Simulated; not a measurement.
# Hf: one candidate structure

Where does Hf go from the start given, O type (P6_3/mmc, No. 194)?

Computed with an electronic-structure code (DFT PBE, scalar-relativistic, plane waves, PAW, unless a step's input says otherwise).

**Experimental background.**

The Raman-active E2g phonon at Γ lies at 85 cm⁻¹ at room temperature and atmospheric pressure, measured on a plate cut from a single crystal of 99.8% purity [1]. The source finds it close to the TO mode energy from neutron scattering [1].

For metallic hafnium, XPS with Al Kα radiation places the 4f7/2 level at 14.35 ± 0.05 eV, referenced to Ag 3d5/2 at 368.27 eV; the same paper quotes an earlier 14.31 eV [4]. A Hf(0001) substrate beneath a HfTe₅ film, measured with synchrotron light, gives 14.29 eV for 4f7/2 and 15.96 eV for 4f5/2 [3], a splitting of 1.67 eV. A calculation without spin-orbit coupling yields a single 4f level, to be compared with the weighted mean of this doublet, about 0.7 eV deeper than 4f7/2.

The superconducting transition temperature at atmospheric pressure is 0.128 K, quoted from earlier work [1]. In evaporated films on silicon, resistance appears on heating at 87 mK (60 nm) and 140 mK (97 nm) for a 99.95% source, and at 111 mK (100 nm) for a 99.9% source [2]. A 100 nm film on sapphire from the latter source gives 125 mK, and a 115 nm film on silicon has a critical temperature of 166.5 mK [2].

Two earlier X-ray diffraction experiments put the onset of the α to ω transition on compression at 45.8 GPa and, at room temperature, above 50.6 GPa [1]. Nonhydrostatic stress has been proposed as affecting the lower value [1]. Both show wide hysteresis [1], so neither onset is an equilibrium pressure.

The room-temperature resistivities, 6.7 × 10⁻⁷ Ω m for the 60 nm film and 6.9 × 10⁻⁷ Ω m for the 115 nm film [2], are doubtful as values for hafnium itself, being about twice the usual bulk figure. The normal-state resistivity of the thicker film at 20 mK is still about half its room-temperature value [2], a sign of strong defect or impurity scattering.

Sources

[1] "Phonon mode softening and elastic properties of hafnium under pressure" (2018, arXiv:1802.07531)
[2] "Investigation of Hafnium Thin Films for Design of TES Microcalorimeters" (2023, doi:10.3390/ma17010222)
[3] "Spontaneous Formation of a Superconductor-Topological Insulator-Normal Metal Layered Heterostructure" (2020, arXiv:2004.02742)
[4] "Hafnium silicide formation on Si(001)" (2002, arXiv:cond-mat/0202360)

The runs below aren't set against these values.

## 1. The starting structure

It takes space group P6_3/mmc (No. 194, hexagonal). Conventional cell: a = 3.546 Å, b = 3.546 Å, c = 9.104 Å, α = 90.00°, β = 90.00°, γ = 120.00°. Hf (site symmetry 3m) has 1 Hf at 1.62 Å as nearest neighbours.

Structure file:

```
CELL_PARAMETERS angstrom
3.54621 0.00000 0.00000
-1.77311 3.07111 0.00000
0.00000 0.00000 9.10439
ATOMIC_POSITIONS crystal
Hf 0.33333 0.66667 0.16100
Hf 0.66667 0.33333 0.66100
Hf 0.33333 0.66667 0.33900
Hf 0.66667 0.33333 0.83900
```

## 2. Quick check of gap, pressure and forces

File input.yaml:

```yaml
crystal:
  lattice:
    - [3.5462104929, 0.0, 0.0]
    - [-1.7731052465, 3.071108374, 0.0]
    - [0.0, 0.0, 9.1043881946]
  atoms:
    - { symbol: Hf, position: [0.3333333333, 0.6666666667, 0.161] }
    - { symbol: Hf, position: [0.6666666667, 0.3333333333, 0.661] }
    - { symbol: Hf, position: [0.3333333333, 0.6666666667, 0.339] }
    - { symbol: Hf, position: [0.6666666667, 0.3333333333, 0.839] }
basis:
  ecutwfc: 420
kpoints:
  mp_grid: { grid: [6, 6, 2] }
hamiltonian:
  xc: pbe
scf:
  occupations: { method: gaussian, width: 0.1 }
  lower_state_search: "off"
output:
  forces: true
  stress: true
  eigenvalues: true
```

Output, cut to the lines that bear on the results:

```text
[...]
SCF converged after 11 iterations
Free energy (F): -62843.334476 eV
[...]
E sigma→0 (E₀):  -62843.322637 eV
Entropy (-TS):   -0.023679 eV (-5.920 meV/atom)
Fermi energy:    16.305651 eV
[...]
--- Forces (eV/Å), atoms counted from 1 ---
  atom   1  Hf    -0.00000000    -0.00000000   -91.31773649
  atom   2  Hf     0.00000000     0.00000000   -91.31773649
  atom   3  Hf     0.00000000    -0.00000000    91.31773649
  atom   4  Hf     0.00000000     0.00000000    91.31773649
[...]
--- Stress (GPa, compression-positive) ---
      -12.927107       0.000000       0.000000
       -0.000000     -12.927107       0.000000
        0.000000       0.000000     465.355341
  P = ⅓ Tr σ = 146.5004 GPa (1465.004 kbar)
--- Band table (eV; the first three rows and the last of 14) ---
[...]
```

Run time: 5.8 s. Hardware: 1 thread of an x86-64 CPU, shared host; peak memory 0.5 GiB.

The probe gives pressure 146.5 GPa, largest force 91.32 eV/Å, gap on this mesh none (metal). With stress or forces this large, a rough relaxation on a coarse mesh goes ahead of the careful one.

(Continued in part 2 of 3.)
